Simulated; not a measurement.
# GaCo: energies, forces and stress near the listed structure, part 2 of 2

Aim: see how energy, forces, stress and gap of GaCo answer to moves of single atoms, distortions that keep the symmetry. Nothing is relaxed unless a step says so.

DFT PBE, scalar-relativistic, plane waves, PAW. Earlier steps stand in the parts before.

### 6 One atom moved

What differs from the listed cell: atom 2 (Co) moved by 0.38 Å.

The input, input.yaml:

```yaml
crystal:
  lattice:
    - [2.878, 0.0, 0.0]
    - [0.0, 2.878, 0.0]
    - [0.0, 0.0, 2.878]
  atoms:
    - { symbol: Ga, position: [0.5, 0.5, 0.5], spin: -0.01 }
    - { symbol: Co, position: [0.009923558, 0.1233703961, 0.040733148], spin: 0.16 }
basis:
  ecutwfc: 420
kpoints:
  mp_grid: { grid: [12, 12, 12] }
hamiltonian:
  xc: pbe
scf:
  occupations: { method: gaussian, width: 0.1 }
output:
  forces: true
  stress: true
  eigenvalues: true
  populations: true
  write_density: true
  write_potential: true
  elf: true
  volumetric_format: npy
magnetization:
  spin_polarized: true
```

On the command line:

```
dft run input.yaml --threads 1 --pin off --max-ram 2560MiB --backend cpu --events-out ev --progress --plain --runs-dir out
```

Standard output:

```text
Warning: RAYON_NUM_THREADS=1 ignored (pool sized by the plan → 1); use --threads N
Engine: dft, aarch64-unknown-linux-gnu
Pseudopotentials: kind: paw
Pseudopotential: Ga, paw, valence charge 13, recommended cutoff 420 eV (normal), Ga.paw
Pseudopotential: Co, paw, valence charge 17, recommended cutoff 420 eV (normal), Co.paw
Functional definition: PBE
  parameter kappa = 0.804
  parameter beta = 0.06672455060314922
  exchange = pbe_x(kappa = kappa, mu = beta*pi^2/3)
  correlation = pbe_c(beta = beta)
Crystal: 2 atoms, lattice volume = 23.838 Å³
Basis set: ecut = 420 eV, 461 PW (Γ), exchange–correlation on 40×40×40 points (8 copies of the dense FFT grid, shifted against one another)
Bands: 20, of which v1, the nominal top of the filled ones, is band 15 counted from 1 (14 counted from 0)
Symmetry: 1 space group operations
Space group: P1 (ITA 1), of the structure as read, at distance tolerance 2.9e-5 Å
Magnetic group: BNS 1.1 (UNI 1), of the structure as read, at distance tolerance 2.9e-5 Å
k-points: 868 of 1728 (time reversal used)
Non-local potential: Ga, projectors of the file, l = 0: 2, l = 1: 2, l = 2: 3, l = 3: 1
Non-local potential: Co, projectors of the file, l = 0: 3, l = 1: 2, l = 2: 3, l = 3: 1
PAW form: soft (Blöchl's): semilocal exchange-correlation on the pseudo side does not see the compensation charge
PAW one-centre angular grid: Ga, 590 points (default); XC on 64 Gauss nodes
PAW one-centre angular grid: Co, 590 points (default); XC on 64 Gauss nodes
Initial density: superposition of atomic densities (chi_scale 0.1, normalization cell)
Starting moments: Σ|m| = 0.17 μB on 2 of 2 sites
Initial wavefunctions: pseudopotential atomic-orbital guess
Functional: x = pbe(κ = 0.804, μ = 0.2195149727645171), c = pbe(β = 0.06672455060314922)
iter 1 solved again at ethr=2.06e-3 eV; its pass at ethr=3.10e-3 eV (dr2=6.17e-1 eV) is discarded
SCF iter   1: F=—  HF=-8905.266342 eV  |F-HF|=—  |Δ(HF+E_count)|=         —  Δρ=3.04e-2 (↑3.04e-2 ↓2.76e-2)  dr2=6.18e-1  dr2_m=1.74e-2  M=0.047 μB ∫|m|=0.066 μB  β_m=0.30  ethr=2.06e-3  ⟨swp⟩=1.0  Hψ=192081  notcnv=0
Mixer restart at iter 1: flushing history
preconditioner: auto → none  [metal: Δε(μ)=0.004 eV  Ē_g=14.476 eV  σ=0.100 eV  W_gap=0.02  n_scr=6 (ndim 8)  ℏωp=35.7 eV  f_vac=0.000  D(μ)=1.22/eV (n_scr^D=6)  sad-step TF]
SCF iter   2: F=—  HF=-8906.872032 eV  |F-HF|=—  |Δ(HF+E_count)|=    1.61e0  Δρ=2.54e-2 (↑2.00e-2 ↓2.54e-2)  dr2=5.60e-1  dr2_m=7.22e-3  M=0.053 μB ∫|m|=0.071 μB  β_m=0.59  ethr=2.06e-3  ⟨swp⟩=2.0  Hψ=42816  notcnv=0
SCF iter   3: F=—  HF=-8908.742378 eV  |F-HF|=—  |Δ(HF+E_count)|=    1.87e0  Δρ=1.93e-2 (↑1.93e-2 ↓1.51e-2)  dr2=1.09e-1  dr2_m=1.72e-3  M=0.050 μB ∫|m|=0.067 μB  β_m=0.56  ethr=1.87e-3  ⟨swp⟩=3.2  Hψ=70412  notcnv=0
SCF iter   4: F=—  HF=-8909.111989 eV  |F-HF|=—  |Δ(HF+E_count)|=   3.70e-1  Δρ=1.13e-2 (↑1.09e-2 ↓1.13e-2)  dr2=9.92e-2  dr2_m=4.17e-5  M=0.058 μB ∫|m|=0.075 μB  β_m=0.50  ethr=3.64e-4  ⟨swp⟩=2.0  Hψ=75422  notcnv=0  defer=962
SCF iter   5: F=—  HF=-8909.188557 eV  |F-HF|=—  |Δ(HF+E_count)|=   7.66e-2  Δρ=8.90e-3 (↑8.90e-3 ↓8.79e-3)  dr2=5.75e-2  dr2_m=1.52e-5  M=0.059 μB ∫|m|=0.075 μB  β_m=0.75  ethr=3.31e-4  ⟨swp⟩=2.0  Hψ=41965  notcnv=0  defer=962
SCF iter   6: F=—  HF=-8909.223989 eV  |F-HF|=—  |Δ(HF+E_count)|=   3.54e-2  Δρ=4.06e-3 (↑4.06e-3 ↓3.64e-3)  dr2=1.11e-2  dr2_m=1.23e-5  M=0.060 μB ∫|m|=0.076 μB  β_m=0.78  ethr=1.92e-4  ⟨swp⟩=2.0  Hψ=48043  notcnv=0  defer=962
SCF iter   7: F=—  HF=-8909.227806 eV  |F-HF|=—  |Δ(HF+E_count)|=   3.82e-3  Δρ=1.68e-3 (↑1.68e-3 ↓1.28e-3)  dr2=1.59e-3  dr2_m=9.71e-6  M=0.060 μB ∫|m|=0.077 μB  β_m=0.89  ethr=3.71e-5  ⟨swp⟩=1.2  Hψ=46945  notcnv=0  defer=962
SCF iter   8: F=—  HF=-8909.228174 eV  |F-HF|=—  |Δ(HF+E_count)|=   3.67e-4  Δρ=4.76e-4 (↑4.76e-4 ↓2.47e-4)  dr2=8.64e-5  dr2_m=3.05e-6  M=0.062 μB ∫|m|=0.078 μB  β_m=0.95  ethr=5.30e-6  ⟨swp⟩=2.0  Hψ=42069  notcnv=0  defer=974
SCF iter   9: F=—  HF=-8909.228184 eV  |F-HF|=—  |Δ(HF+E_count)|=   1.03e-5  Δρ=1.60e-4 (↑1.60e-4 ↓1.48e-4)  dr2=5.41e-7  dr2_m=5.06e-6  M=0.063 μB ∫|m|=0.080 μB  β_m=0.97  ethr=2.88e-7  ⟨swp⟩=2.0  Hψ=44221  notcnv=0  defer=988
SCF iter  10: F=—  HF=-8909.228184 eV  |F-HF|=—  |Δ(HF+E_count)|=   4.21e-7  Δρ=1.24e-4 (↑1.24e-4 ↓1.12e-4)  dr2=1.35e-7  dr2_m=3.02e-6  M=0.064 μB ∫|m|=0.081 μB  β_m=0.65  ethr=1.80e-9  ⟨swp⟩=2.0  Hψ=60576  notcnv=0  defer=988
SCF iter  11: F=—  HF=-8909.228183 eV  |F-HF|=—  |Δ(HF+E_count)|=   1.42e-6  Δρ=1.11e-4 (↑5.60e-5 ↓1.11e-4)  dr2=6.93e-7  dr2_m=1.32e-6  M=0.068 μB ∫|m|=0.087 μB  β_m=0.70  ethr=4.48e-10  ⟨swp⟩=3.0  Hψ=68772  notcnv=0  defer=988
SCF iter  12: F=—  HF=-8909.228184 eV  |F-HF|=—  |Δ(HF+E_count)|=   1.60e-6  Δρ=3.59e-5 (↑7.58e-6 ↓3.59e-5)  dr2=1.74e-7  dr2_m=7.44e-8  M=0.067 μB ∫|m|=0.086 μB  β_m=0.84  ethr=4.48e-10  ⟨swp⟩=2.0  Hψ=61081  notcnv=0  defer=988
SCF iter  13: F=—  HF=-8909.228185 eV  |F-HF|=—  |Δ(HF+E_count)|=   1.72e-7  Δρ=7.81e-6 (↑2.20e-6 ↓7.81e-6)  dr2=5.67e-9  dr2_m=4.88e-9  M=0.067 μB ∫|m|=0.085 μB  β_m=0.73  ethr=4.48e-10  ⟨swp⟩=2.8  Hψ=60865  notcnv=0  defer=988
SCF iter  14: F=—  HF=-8909.228185 eV  |F-HF|=—  |Δ(HF+E_count)|=   1.25e-9  Δρ=1.59e-6 (↑1.59e-6 ↓6.50e-7)  dr2=1.96e-10  dr2_m=2.44e-10  M=0.067 μB ∫|m|=0.085 μB  β_m=0.68  ethr=1.89e-11  ⟨swp⟩=2.0  Hψ=57401  notcnv=0  defer=988
SCF iter  15: F=-8909.228185 eV  HF=-8909.228185 eV  |F-HF|=5.46e-12  |Δ(HF+E_count)|=  4.55e-11  Δρ=1.78e-7 (↑1.59e-7 ↓1.78e-7)  dr2=1.09e-11  dr2_m=1.12e-12  M=0.067 μB ∫|m|=0.085 μB  ethr=1.00e-12  ⟨swp⟩=6.8  Hψ=195766  notcnv=0
SCF 1 converged in 15 iterations: F = -8909.228185 eV  dr2 = 1.09e-11
SCF converged after 15 iterations
Magnetization: 0.0666 μB (15.0333 up, 14.9667 down)
Absolute magnetization: 0.0853 μB (∫|ρ↑−ρ↓|, with the PAW one-centre terms)
Spin contamination: 0.0012 ħ² per cell (⟨S²⟩ above its minimum at these occupations)
Per-site moments (μB) at R_I (Å): [(-0.0018683918507660536, 0.9141639250746685), (0.07463309324591368, 0.9141639250746685)]
Free energy (F): -8909.228185 eV
Harris-Foulkes:  -8909.228185 eV  (|F-HF|=5.46e-12)
Internal energy: -8909.222186 eV  (E = F + TS)
E sigma→0 (E₀):  -8909.225185 eV
Entropy (-TS):   -0.005998 eV (-2.999 meV/atom)
Fermi energy:    16.855085 eV
--- Per-component energies (eV) ---
  E_band       = -217.870699
  E_kinetic    = 575.479048
  E_local      = -4559.411450  (includes V_loc(G=0)·N_el)
  E_nonlocal   = 885.105769
  E_hartree    = 2027.097574
  E_xc         = -229.769137
  E_vxc        = -265.524965  (∫ρ·V_xc dr)
  E_paw        = -3508.371990  (= ΣΔE_a)
  E_vpaw       = -907.714350  (= ΣTr[D̂ρ^β])
  E_aug_tail   = -0.000052  (compensation charges beyond the density's cutoff)
  E_ewald      = -4099.351949
  E_smearing   = -0.005998  (= −TS)
  E_closure    = -0.000000  (closes the sum)
  Σ components = -8909.228185   (vs F -8909.228185, Δ=0.00e0)
--- Forces (eV/Å), atoms counted from 1 ---
  atom   1  Ga     0.29831714     2.30429970     1.14955728
  atom   2  Co    -0.29831714    -2.30429847    -1.14955682
  max |Σ_I F_I| component: 1.22e-6 eV/Å
--- Stress (GPa, compression-positive) ---
       16.203006       1.885122       0.936992
        1.885122       6.068591       7.276346
        0.936992       7.276346      14.367583
  P = ⅓ Tr σ = 12.2131 GPa (122.131 kbar)
--- Band table (eV; the first three rows and the last of 1736) ---
  k-point 0 ↑: bands = ["-77.8428", "-41.1910", "-41.1836", "-41.1063", "1.7147", "1.7205", "2.0349", "2.0783", "2.0918", "4.8100", "14.0829", "14.1555", "15.9882", "16.0481", "16.0645", "22.1560", "22.2389", "22.9559", "27.2132", "27.9328"]
  k-point 1 ↑: bands = ["-77.8426", "-41.1919", "-41.1850", "-41.1063", "1.7205", "1.7367", "2.0303", "2.0707", "2.0901", "4.9413", "14.0943", "14.1471", "15.9004", "15.9863", "16.0684", "21.2198", "22.3913", "23.1593", "27.2686", "28.3247"]
  k-point 2 ↑: bands = ["-77.8421", "-41.1966", "-41.1865", "-41.1062", "1.7279", "1.7882", "2.0166", "2.0497", "2.0870", "5.3354", "13.9819", "14.1924", "15.6781", "15.8291", "16.0828", "19.4257", "23.0506", "23.6679", "27.3790", "28.5521"]
  k-point 867 ↓: bands = ["-77.7440", "-41.1287", "-41.1199", "-41.0608", "1.7936", "1.8144", "1.8244", "2.2279", "2.2514", "12.5145", "12.8265", "12.8509", "16.6774", "16.7132", "17.6099", "19.7402", "19.7614", "20.8396", "21.8620", "22.7301"]
--- Löwdin populations: 2 sites ---
  site symbol       q [e]    m [muB]
     0     Ga     13.3695    -0.0052
     1     Co     16.5047     0.0740
  spilling = 0.004194 (of n_electrons = 30.000000)
```

It took 2.8 min on 1 thread of Arm Neoverse V1, shared host; peak memory 1 GiB.

By site:

```
atom  moment in the atom's sphere (μB)  Löwdin electrons
 Ga1                              0.00             13.37
 Co2                              0.07             16.50
```

Density in a lattice plane of the grid's cell (edges 2.88 and 2.88 Å, at 0.123 of the third edge), which holds Co.

Ten even steps from '0' (0.24 e/Å³) to '9' (50.40 e/Å³):
```
543210000000000000000134
222100000000000000000012
100000000000000000000000
000000000000000000000000
000000000000000000000000
000000000000000000000000
000000000000000000000000
000000000000000000000000
000000000000000000000000
000000000000000000000000
000000000000000000000000
000000000000000000000000
000000000000000000000000
000000000000000000000000
000000000000000000000000
111000000000000000000011
433110000000000000000123
765310000000000000001246
986320000000000000001257
986310000000000000001257
```
Columns run along the first of these edges and rows up along the second, over one cell in 24 and 20 even steps from the bottom left corner. Atoms in the plane (fractional): Co at (0.01, 0.04).

ELF in the same plane.

Ten even steps from '0' (0.14) to '9' (0.98):
```
998742100012221000013678
766431000012221100012456
433210000112222100001233
111000001122222110000001
000000011222222211000000
000001112222222221110000
000111222222222222211100
122222222221112222222222
222222222221111222222222
222222222221111222222222
111122222221112222222111
000011222222222222211000
000000112222222221100000
000000011222222211000000
222110001122222210001122
655321000122222100011345
887642100012222100013578
999753100012221000024689
999863100012221000024799
999863100012221000024799
```
Columns run along the first of these edges and rows up along the second, over one cell in 24 and 20 even steps from the bottom left corner. Atoms in the plane (fractional): Co at (0.01, 0.04).

Both are smooth fields of the valence electrons: close to the nuclei they are not physical.

Spin density (up less down) in a lattice plane of the grid's cell (edges 2.88 and 2.88 Å, at 0.123 of the third edge), which holds Co.

Values in e/Å³, 12 rows by 12 columns:
```
0.12 0.07 0.02 0.01 0.00 0.00 0.00 0.00 0.00 0.01 0.02 0.05
0.05 0.03 0.01 0.00 0.00 0.00 0.00 0.00 0.00 0.00 0.00 0.02
0.01 0.01 0.00 0.00 0.00 0.00 0.00 0.00 0.00 0.00 0.00 0.01
0.00 0.00 0.00 0.00 0.00 0.00 0.00 0.00 0.00 0.00 0.00 0.00
0.00 0.00 0.00 0.00 0.00 0.00 0.00 0.00 0.00 0.00 0.00 0.00
0.00 0.00 0.00 0.00 0.00 0.00 0.00 0.00 0.00 0.00 0.00 0.00
0.00 0.00 0.00 0.00 0.00 0.00 0.00 0.00 0.00 0.00 0.00 0.00
0.01 0.01 0.00 0.00 0.00 0.00 0.00 0.00 0.00 0.00 0.00 0.01
0.05 0.03 0.01 0.00 0.00 0.00 0.00 0.00 0.00 0.00 0.00 0.02
0.12 0.07 0.02 0.01 0.00 0.00 0.00 0.00 0.00 0.01 0.02 0.05
0.26 0.18 0.08 0.03 0.01 0.00 0.00 0.00 0.00 0.02 0.06 0.15
0.27 0.18 0.08 0.03 0.01 0.00 0.00 0.00 0.00 0.02 0.06 0.15
```
Columns run along the first of these edges and rows up along the second, over one cell in 12 and 12 even steps from the bottom left corner. Atoms in the plane (fractional): Co at (0.01, 0.04).

### 7 A distortion that keeps the symmetry

What differs from the listed cell: strain xx, yy, zz, yz, xz, xy = +1.9, +1.9, +1.9, +0.0, +0.0, +0.0 %.

The input, input.yaml:

```yaml
crystal:
  lattice:
    - [2.93184738, 0.0, 0.0]
    - [0.0, 2.93184738, 0.0]
    - [0.0, 0.0, 2.93184738]
  atoms:
    - { symbol: Ga, position: [0.5, 0.5, 0.5], spin: -0.01 }
    - { symbol: Co, position: [0.0, 0.0, 0.0], spin: 0.16 }
basis:
  ecutwfc: 420
kpoints:
  mp_grid: { grid: [14, 14, 14] }
hamiltonian:
  xc: pbe
scf:
  occupations: { method: gaussian, width: 0.1 }
output:
  forces: true
  stress: true
  eigenvalues: true
  populations: true
magnetization:
  spin_polarized: true
```

On the command line:

```
dft run input.yaml --threads 1 --pin off --max-ram 2560MiB --backend cpu --events-out ev --progress --plain --runs-dir out
```

Standard output, shortened:

```text
Warning: RAYON_NUM_THREADS=1 ignored (pool sized by the plan → 1); use --threads N
[...]
[... 4 set-up lines as earlier in the session ...]
[...]
Crystal: 2 atoms, lattice volume = 25.201 Å³
Basis set: ecut = 420 eV, 485 PW (Γ), exchange–correlation on 40×40×40 points (8 copies of the dense FFT grid, shifted against one another)
Bands: 20, of which v1, the nominal top of the filled ones, is band 15 counted from 1 (14 counted from 0)
[... 2 set-up lines as earlier in the session ...]
Magnetic group: BNS 221.92 (UNI 1594), of the structure as read, at distance tolerance 2.9e-5 Å
k-points: 120 of 2744
[...]
Starting moments: Σ|m| = 0.17 μB on 2 of 2 sites
[...]
Free energy (F): -8909.651409 eV
[...]
E sigma→0 (E₀):  -8909.647614 eV
Entropy (-TS):   -0.007589 eV (-3.795 meV/atom)
Fermi energy:    15.764909 eV
[...]
--- Forces (eV/Å), atoms counted from 1 ---
  atom   1  Ga     0.00000000    -0.00000000    -0.00000000
  atom   2  Co    -0.00000000     0.00000000    -0.00000000
[...]
--- Stress (GPa, compression-positive) ---
       -7.947162       0.000000       0.000000
        0.000000      -7.947162       0.000000
        0.000000       0.000000      -7.947162
  P = ⅓ Tr σ = -7.9472 GPa (-79.472 kbar)
--- Band table (eV; the first three rows and the last of 240) ---
  k-point 0 ↑: bands = ["-78.9088", "-42.2142", "-42.2142", "-42.2142", "0.7375", "0.7375", "1.0352", "1.0352", "1.0352", "4.1518", "13.3159", "13.3159", "15.0678", "15.0678", "15.0678", "20.7865", "20.7865", "20.7865", "26.4022", "26.4022"]
[...]
--- Löwdin populations: 2 sites ---
  site symbol       q [e]    m [muB]
     0     Ga     13.4011    -0.0184
     1     Co     16.4721     0.1902
  spilling = 0.004227 (of n_electrons = 30.000000)
```

It took 11 s on 1 thread of Arm Neoverse V1, shared host; peak memory 0.39 GiB.

By site:

```
atom  moment in the atom's sphere (μB)  Löwdin electrons
 Ga1                             -0.01             13.40
 Co2                              0.19             16.47
```

### 8 Results

The summary covers parts 1 to 2.

```
step                                  case  energy (meV/atom)  pressure (GPa)  largest force (eV/Å)  gap on the mesh (eV)
                               listed cell                  0             0.7                  0.00                  0.00
   6                        one atom moved            +227.8*            12.2                  2.59                  0.00
   7  a distortion that keeps the symmetry              +16.6            -7.9                  0.00                  0.00
```

Energies are counted from the listed cell, with the smearing taken to zero; a star marks another k mesh, which can shift energies by itself, so starred rows don't rank against the others. A gap of 0.00 means none on the mesh at this level.

What this shows: At the listed geometry the pressure is 0.7 GPa and the largest force 0.00 eV/Å: close to this functional's equilibrium. Among the distorted cells of the listed formula and level the largest force, 2.59 eV/Å, comes in step 6, shared by 2 atoms. The distorted cells of the listed formula and level show no gap on the mesh.
